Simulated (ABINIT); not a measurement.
# ZrB (Fm-3m) in ABINIT: further runs

One crystal, ZrB, is run at these levels: PBE; tasks: relaxation of the atoms, band structure.

All numbers are computed with ABINIT 10.8.3 (patched build); they aren't measurements. Logs are shortened: lines on timing, memory, paths and dates and some standing lists are left out, and cuts for length are marked. The log counts tension as positive stress, the text compression.

## Step 1: Starting point

The structure is cubic, space group Fm-3m (No. 225). Conventional cell: a = 4.650 Å, b = 4.650 Å, c = 4.650 Å, α = 90.00°, β = 90.00°, γ = 90.00°. Zr (site symmetry m-3m) has 6 B at 2.33 Å as nearest neighbours. Around B (site symmetry m-3m) lie 6 Zr at 2.33 Å.

## Step 2: Relaxation of the atoms, PBE, 12.57 Å³/atom (shear strain of 2 %)

Input file run.abi:

```
# Pseudopotentials
pp_dirpath "./"
pseudos "Zr.GGA_PBE-JTH.xml, B.GGA_PBE-JTH.xml"

# Structure
acell 3*1.0 Angstrom
rprim
     0.0232500000     2.3250000000     2.3250000000
     2.3250000000     0.0232500000     2.3250000000
     2.3482500000     2.3482500000     0.0000000000
ntypat 2
znucl 40 5
natom 2
typat 1 2
xred
     0.0000000000     0.0000000000     0.0000000000
     0.5000000000     0.5000000000     0.5000000000
chkprim 0
chksymtnons 0
tolsym 1.0e-6

# Plane-wave basis
ecut 17.0
pawecutdg 34.0
pawxcdev 0

# k points
kptopt 1
ngkpt 8 8 8
nshiftk 1
shiftk 0.0 0.0 0.0

# Exchange and correlation
ixc 11

# Bands and occupations
nband 12
occopt 3
tsmear 0.00183747

# SCF cycle
nstep 100
tolvrs 1.0e-9

# Output
iomode 3
prtwf 0
prtden 0
prteig 0
prtebands 0

# Relaxation
ionmov 2
ntime 60
tolmxf 0.0002
```

Potentials or basis: JTH PAW PBE v2.0.

Command:

```sh
abinit run.abi > log 2>&1
```

run.abo:

```text
.Version 10.8.3 of ABINIT
 Symmetries : space group Im m m (# 71); Bravais oI (body-center ortho.)
================================================================================
 Values of the parameters that define the memory need of the present run
     intxc =       0    ionmov =       2      iscf =      17    lmnmax =      18
     lnmax =       6     mgfft =      24  mpssoang =       3    mqgrid =    3001
     natom =       2  nloc_mem =       2    nspden =       1   nspinor =       1
    nsppol =       1      nsym =       8    n1xccc =       1    ntypat =       2
    occopt =       3   xclevel =       2
       mpw =         577          nfft =       13824          nkpt =          95
 PAW method is used; the additional fine FFT grid is defined by:
   mgfftf=        36    nfftf =     46656
================================================================================
================================================================================

--------------------------------------------------------------------------------
------------- Echo of variables that govern the present computation ------------
--------------------------------------------------------------------------------
 -outvars: echo values of preprocessed input variables --------
            acell      1.8897261259E+00  1.8897261259E+00  1.8897261259E+00 Bohr
              amu      9.12240000E+01  1.08110000E+01
          chkprim           0
      chksymtnons           0
             ecut      1.70000000E+01 Hartree
           ionmov           2
                       outvar_i_n : Printing only first  50 k-points.
              ixc          11
                       outvar_i_n : Printing only first  50 k-points.
         kptrlatt        8    0    0      0    8    0      0    0    8
          kptrlen      4.92109789E+01
            natom           2
            nband          12
            ngfft          24      24      24
          ngfftdg          36      36      36
             nkpt          95
            nstep         100
             nsym           8
            ntime          60
           ntypat           2
                       prtocc : prtvol=0, do not print more k-points.
           occopt           3
        pawecutdg      3.40000000E+01 Hartree
         pawxcdev           0
           prtden           0
        prtebands           0
           prteig           0
            prtwf           0
            rprim      2.3250000000E-02  2.3250000000E+00  2.3250000000E+00
                       2.3250000000E+00  2.3250000000E-02  2.3250000000E+00
                       2.3482500000E+00  2.3482500000E+00  0.0000000000E+00
          spgroup          71
           tolmxf      2.00000000E-04
           tolsym      1.00000000E-06
           tolvrs      1.00000000E-09
           tsmear      1.83747000E-03 Hartree
            typat      1  2
           useylm           1
[... 161 lines left out ...]
 rms dE/dt=  0.0000E+00; max dE/dt=  0.0000E+00; dE/dt below (all hartree)
    1       0.000000000000      0.000000000000      0.000000000000
    2       0.000000000000      0.000000000000      0.000000000000

 cartesian coordinates (angstrom) at end:
    1      0.00000000000000     0.00000000000000     0.00000000000000
    2      2.34825000000000     2.34825000000000     2.32500000000000

 cartesian forces (hartree/bohr) at end:
    1     -0.00000000000000    -0.00000000000000    -0.00000000000000
    2     -0.00000000000000    -0.00000000000000    -0.00000000000000
 frms,max,avg= 0.0000000E+00 0.0000000E+00   0.000E+00  0.000E+00  0.000E+00 h/b

 cartesian forces (eV/Angstrom) at end:
    1     -0.00000000000000    -0.00000000000000    -0.00000000000000
    2     -0.00000000000000    -0.00000000000000    -0.00000000000000
 frms,max,avg= 0.0000000E+00 0.0000000E+00   0.000E+00  0.000E+00  0.000E+00 e/A
 length scales=  1.889726125908  1.889726125908  1.889726125908 bohr
              =  1.000000000000  1.000000000000  1.000000000000 angstroms
 Fermi (or HOMO) energy (hartree) =   0.41417   Average Vxc (hartree)=  -0.45083
 Eigenvalues (hartree) for nkpt=  95  k points:
 kpt#   1, nband= 12, wtk=  0.00195, kpt=  0.0000  0.0000  0.0000 (reduced coord)
  -1.30622   -0.48883   -0.48818   -0.48755    0.10712    0.47887    0.48366    0.48916
   0.54946    0.55079    0.55307    0.55651
      occupation numbers for kpt#   1
   2.00000    2.00000    2.00000    2.00000    2.00000    0.00000    0.00000    0.00000
   0.00000    0.00000    0.00000    0.00000
 prteigrs : prtvol=0 or 1, do not print more k-points.

--- !EnergyTerms
iteration_state     : {dtset: 1, itime: 1, icycle: 1, }
comment             : Components of total free energy in Hartree
kinetic             :  1.40860743280525E+01
hartree             :  6.92560334677574E+00
xc                  : -8.00525549709080E+00
Ewald energy        : -4.43806009574135E+01
psp_core            :  1.75059377475723E+00
local_psp           : -3.21118107196838E+01
PAW spherical_terms :  1.13505856585920E+01
internal            : -5.03848100660106E+01
'-kT*entropy'       : -3.95756813348775E-04
total_energy        : -5.03852058228239E+01
total_energy_eV     : -1.37105129672811E+03
...

--- !EnergyTermsDC
iteration_state     : {dtset: 1, itime: 1, icycle: 1, }
comment             : '"Double-counting" decomposition of free energy'
band_energy         : -3.37260169707954E+00
Ewald energy        : -4.43806009574135E+01
psp_core            :  1.75059377475723E+00
xc_dc               : -5.70365983993557E+00
PAW spherical_terms :  1.32145700998488E+00
internal            : -5.03848117096865E+01
'-kT*entropy'       : -3.95756813348775E-04
total_energy_dc     : -5.03852074664998E+01
total_energy_dc_eV  : -1.37105134145481E+03
...

--- !EnergyTermsWithPAWCore
iteration_state     : {dtset: 1, itime: 1, icycle: 1, }
comment             : 'Components of total free energy, including PAW core contributions'
Total energy        : -3.62366155731406E+03
Total energy DC     : -3.62366155895774E+03
Total energy (eV)   : -9.86048542607859E+04
Total energy DC (eV): -9.86048543055126E+04
...

 Cartesian components of stress tensor (hartree/bohr^3)
  sigma(1 1)= -1.18397030E-03  sigma(3 2)=  0.00000000E+00
  sigma(2 2)= -1.18397030E-03  sigma(3 1)=  0.00000000E+00
  sigma(3 3)= -1.18810811E-03  sigma(2 1)=  3.09316434E-05

-Cartesian components of stress tensor (GPa)         [Pressure=  3.4874E+01 GPa]
- sigma(1 1)= -3.48336089E+01  sigma(3 2)=  0.00000000E+00
- sigma(2 2)= -3.48336089E+01  sigma(3 1)=  0.00000000E+00
- sigma(3 3)= -3.49553476E+01  sigma(2 1)=  9.10040367E-01

== END DATASET(S) ==============================================================
================================================================================

 -outvars: echo values of variables after computation  --------
            acell      1.8897261259E+00  1.8897261259E+00  1.8897261259E+00 Bohr
           etotal     -5.0385207466E+01
            fcart     -0.0000000000E+00 -0.0000000000E+00 -0.0000000000E+00
                      -0.0000000000E+00 -0.0000000000E+00 -0.0000000000E+00
            rprim      2.3250000000E-02  2.3250000000E+00  2.3250000000E+00
                       2.3250000000E+00  2.3250000000E-02  2.3250000000E+00
                       2.3482500000E+00  2.3482500000E+00  0.0000000000E+00
           strten     -1.1839703022E-03 -1.1839703022E-03 -1.1881081149E-03
                       0.0000000000E+00  0.0000000000E+00  3.0931643381E-05
           xangst      0.0000000000E+00  0.0000000000E+00  0.0000000000E+00
                       2.3482500000E+00  2.3482500000E+00  2.3250000000E+00
             xred      0.0000000000E+00  0.0000000000E+00  0.0000000000E+00
                       5.0000000000E-01  5.0000000000E-01  5.0000000000E-01
 Calculation completed.
```

It took 20 s on 1 thread of Arm Neoverse V1, shared host; peak memory 0.11 GiB.

What came out:

```yaml
Free_energy: -1371.0513 eV
Pressure_after_relaxing: 34.9 GPa
Band_gap_on_the_k_mesh: none (metal or under the smearing width)
Valence_electrons_inside_the_program's_atomic_spheres: Zr 9.20; B 1.81
```

Caveat: the relaxation stopped at its first step, so nothing moved.

## Step 3: Relaxation of the atoms, PBE, 12.56 Å³/atom (shear strain of 4 %)

run.abi, as its differences from that of step 2:

```diff
@@ -7,5 +7,5 @@
 rprim
-     0.0232500000     2.3250000000     2.3250000000
-     2.3250000000     0.0232500000     2.3250000000
-     2.3482500000     2.3482500000     0.0000000000
+     0.0465000000     2.3250000000     2.3250000000
+     2.3250000000     0.0465000000     2.3250000000
+     2.3715000000     2.3715000000     0.0000000000
 ntypat 2
```

Potentials or basis: JTH PAW PBE v2.0.

Command:

```sh
abinit run.abi > log 2>&1
```

Run time: 20 s. Hardware: 1 thread of Arm Neoverse V1, shared host; peak memory 0.11 GiB.

It converged, with:

```
Free energy                                           : -1371.0452 eV
Pressure after relaxing                               : 34.9 GPa
Band gap on the k mesh                                : none (metal or under the smearing width)
Valence electrons inside the program's atomic spheres : Zr 9.19; B 1.81
```

Caveat: the relaxation stopped at its first step, so nothing moved.

## Step 4: Band structure, PBE

Input file run.abi:

```
# Datasets: ground state, then fixed potential
ndtset 2

# Pseudopotentials
pp_dirpath "./"
pseudos "Zr.GGA_PBE-JTH.xml, B.GGA_PBE-JTH.xml"

# Structure
acell 3*1.0 Angstrom
rprim
     0.0000000000     2.3250000000     2.3250000000
     2.3250000000     0.0000000000     2.3250000000
     2.3250000000     2.3250000000     0.0000000000
ntypat 2
znucl 40 5
natom 2
typat 1 2
xred
     0.0000000000     0.0000000000     0.0000000000
     0.5000000000     0.5000000000     0.5000000000

# Plane-wave basis
ecut 17.0
pawecutdg 34.0
pawxcdev 0

# Exchange and correlation
ixc 11

# Bands and occupations
occopt 3
tsmear 0.00183747

# SCF cycle
nstep 100

# Output
iomode 3
prtwf 0
prteig 0
prtebands 0
prtden1 1
prtvha1 1
prtvclmb1 1
prtpot1 1

# Dataset 1
kptopt1 1
ngkpt1 10 10 10
nshiftk1 1
shiftk1 0.0 0.0 0.0
nband1 12
tolvrs1 1.0e-9

# Dataset 2: bands along G-X-W-K-G-L-U-W-L-K
iscf2 -2
getden2 1
nband2 18
nbdbuf2 4
tolwfr2 1.0e-11
kptopt2 -9
ndivsm2 6
prteig2 1
kptbounds2
     0.0000000000     0.0000000000     0.0000000000
     0.5000000000     0.0000000000     0.5000000000
     0.5000000000     0.2500000000     0.7500000000
     0.3750000000     0.3750000000     0.7500000000
     0.0000000000     0.0000000000     0.0000000000
     0.5000000000     0.5000000000     0.5000000000
     0.6250000000     0.2500000000     0.6250000000
     0.5000000000     0.2500000000     0.7500000000
     0.5000000000     0.5000000000     0.5000000000
     0.3750000000     0.3750000000     0.7500000000
```

Potentials or basis: JTH PAW PBE v2.0.

Command:

```sh
abinit run.abi > log 2>&1
```

run.abo:

```text
.Version 10.8.3 of ABINIT
 DATASET    1 : space group Fm -3 m (#225); Bravais cF (face-center cubic)
================================================================================
 Values of the parameters that define the memory need for DATASET  1.
     intxc =       0    ionmov =       0      iscf =      17    lmnmax =      18
     lnmax =       6     mgfft =      24  mpssoang =       3    mqgrid =    3001
     natom =       2  nloc_mem =       2    nspden =       1   nspinor =       1
    nsppol =       1      nsym =      48    n1xccc =       1    ntypat =       2
    occopt =       3   xclevel =       2
       mpw =         577          nfft =       13824          nkpt =          47
 PAW method is used; the additional fine FFT grid is defined by:
   mgfftf=        36    nfftf =     46656
================================================================================
================================================================================

 DATASET    2 : space group Fm -3 m (#225); Bravais cF (face-center cubic)
================================================================================
 Values of the parameters that define the memory need for DATASET  2.
     intxc =       0    ionmov =       0      iscf =      -2    lmnmax =      18
     lnmax =       6     mgfft =      24  mpssoang =       3    mqgrid =    3001
     natom =       2  nloc_mem =       2    nspden =       1   nspinor =       1
    nsppol =       1      nsym =      48    n1xccc =       1    ntypat =       2
    occopt =       3   xclevel =       2
       mpw =         584          nfft =       13824          nkpt =         103
 PAW method is used; the additional fine FFT grid is defined by:
   mgfftf=        36    nfftf =     46656
[... 1107 lines left out ...]
   1.22034    1.29292
 kpt#   5, nband= 18, wtk=  1.00000, kpt=  0.1176  0.0000  0.1176 (reduced coord)
[... 381 lines left out ...]
   0.56466    0.62320    0.67113    0.79514    0.80723    0.87850    0.98051    1.03680
   1.05839    1.23393
 kpt# 101, nband= 18, wtk=  1.00000, kpt=  0.4000  0.4000  0.7000 (reduced coord)
  -1.30055   -0.51466   -0.50714   -0.49595    0.21775    0.33114    0.38228    0.40597
   0.55218    0.62596    0.67639    0.78553    0.78985    0.90615    0.97582    1.03011
   1.08591    1.20090
 kpt# 102, nband= 18, wtk=  1.00000, kpt=  0.3875  0.3875  0.7250 (reduced coord)
  -1.30042   -0.51380   -0.50850   -0.49665    0.21067    0.34152    0.38432    0.41471
   0.54069    0.63018    0.68025    0.77167    0.78026    0.93179    0.96827    1.02569
   1.11326    1.17495
 kpt# 103, nband= 18, wtk=  1.00000, kpt=  0.3750  0.3750  0.7500 (reduced coord)
  -1.30034   -0.51429   -0.50809   -0.49725    0.20472    0.34908    0.38665    0.42321
   0.53104    0.63568    0.68086    0.75294    0.78193    0.94721    0.96315    1.02591
   1.13187    1.15965

== END DATASET(S) ==============================================================
================================================================================

 -outvars: echo values of variables after computation  --------
            acell      1.8897261259E+00  1.8897261259E+00  1.8897261259E+00 Bohr
           etotal1    -5.0385584872E+01
            fcart1    -0.0000000000E+00 -0.0000000000E+00 -0.0000000000E+00
                      -0.0000000000E+00 -0.0000000000E+00 -0.0000000000E+00
            rprim      0.0000000000E+00  2.3250000000E+00  2.3250000000E+00
                       2.3250000000E+00  0.0000000000E+00  2.3250000000E+00
                       2.3250000000E+00  2.3250000000E+00  0.0000000000E+00
           strten1    -1.1713123340E-03 -1.1713123340E-03 -1.1713123340E-03
                       0.0000000000E+00  0.0000000000E+00  0.0000000000E+00
           xangst      0.0000000000E+00  0.0000000000E+00  0.0000000000E+00
                       2.3250000000E+00  2.3250000000E+00  2.3250000000E+00
             xred      0.0000000000E+00  0.0000000000E+00  0.0000000000E+00
                       5.0000000000E-01  5.0000000000E-01  5.0000000000E-01
 Calculation completed.
```

Wall time 24 s (1 thread of Arm Neoverse V1, shared host); peak memory 0.12 GiB.

What came out:

```yaml
Free_energy: -1371.0616 eV
Pressure: 34.5 GPa
Band_gap_on_the_k_mesh: none (metal or under the smearing width)
Valence_electrons_inside_the_program's_atomic_spheres: Zr 9.20; B 1.81
```

Levels at the corners of the path, in eV from the Fermi level:
```csv
point,band 6,band 7,band 8,band 9,band 10,band 11
Γ,1.93,1.93,1.93,3.71,3.71,3.82
X,-1.11,-0.30,2.55,2.55,5.49,6.95
W,-0.96,-0.96,-0.96,5.21,5.21,6.96
K,-1.74,-0.71,0.28,3.22,6.06,7.29
Γ,1.93,1.93,1.93,3.71,3.71,3.82
L,-3.61,-1.41,-1.41,5.78,5.78,7.38
U,-1.74,-0.71,0.28,3.22,6.06,7.29
W,-0.96,-0.96,-0.96,5.21,5.21,6.96
L,-3.61,-1.41,-1.41,5.78,5.78,7.38
K,-1.74,-0.71,0.28,3.22,6.06,7.29
```

Caveat: the pressure on the cell as given is tens of GPa.

## Step 5: Band structure, PBE, spin-orbit coupling, no magnetisation

run.abi, as its differences from that of step 4:

```diff
@@ -33,2 +33,7 @@
 
+# Spin
+nspinor 2
+nspden 1
+pawspnorb 1
+
 # SCF cycle
@@ -47,3 +52,3 @@
 # Dataset 1
-kptopt1 1
+kptopt1 4
 ngkpt1 10 10 10
@@ -51,3 +56,3 @@
 shiftk1 0.0 0.0 0.0
-nband1 12
+nband1 24
 tolvrs1 1.0e-9
@@ -57,4 +62,4 @@
 getden2 1
-nband2 18
-nbdbuf2 4
+nband2 36
+nbdbuf2 8
 tolwfr2 1.0e-11
```

Command:

```sh
abinit run.abi > log 2>&1
```

Wall time 1.8 min (1 thread of Arm Neoverse V1, shared host); peak memory 0.17 GiB.

The run converged. Its results:

```
Free energy                                           : -1371.1477 eV
Pressure                                              : 34.4 GPa
Band gap on the k mesh                                : none (metal or under the smearing width)
Valence electrons inside the program's atomic spheres : Zr 9.20; B 1.81
```

Levels at the corners of the path, in eV from the Fermi level:
| point | band 13 | band 14 | band 15 | band 16 | band 17 | band 18 | band 19 | band 20 |
| --- | --- | --- | --- | --- | --- | --- | --- | --- |
| Γ | 1.91 | 1.91 | 1.98 | 1.98 | 3.71 | 3.71 | 3.71 | 3.71 |
| X | -0.30 | -0.30 | 2.48 | 2.48 | 2.62 | 2.62 | 5.48 | 5.48 |
| W | -0.97 | -0.97 | -0.88 | -0.88 | 5.19 | 5.19 | 5.22 | 5.22 |
| K | -0.71 | -0.71 | 0.28 | 0.28 | 3.22 | 3.22 | 6.06 | 6.06 |
| Γ | 1.91 | 1.91 | 1.98 | 1.98 | 3.71 | 3.71 | 3.71 | 3.71 |
| L | -1.42 | -1.42 | -1.39 | -1.39 | 5.78 | 5.78 | 5.78 | 5.78 |
| U | -0.71 | -0.71 | 0.28 | 0.28 | 3.22 | 3.22 | 6.06 | 6.06 |
| W | -0.97 | -0.97 | -0.88 | -0.88 | 5.19 | 5.19 | 5.22 | 5.22 |
| L | -1.42 | -1.42 | -1.39 | -1.39 | 5.78 | 5.78 | 5.78 | 5.78 |
| K | -0.71 | -0.71 | 0.28 | 0.28 | 3.22 | 3.22 | 6.06 | 6.06 |

Caveat: the pressure on the cell as given is tens of GPa.
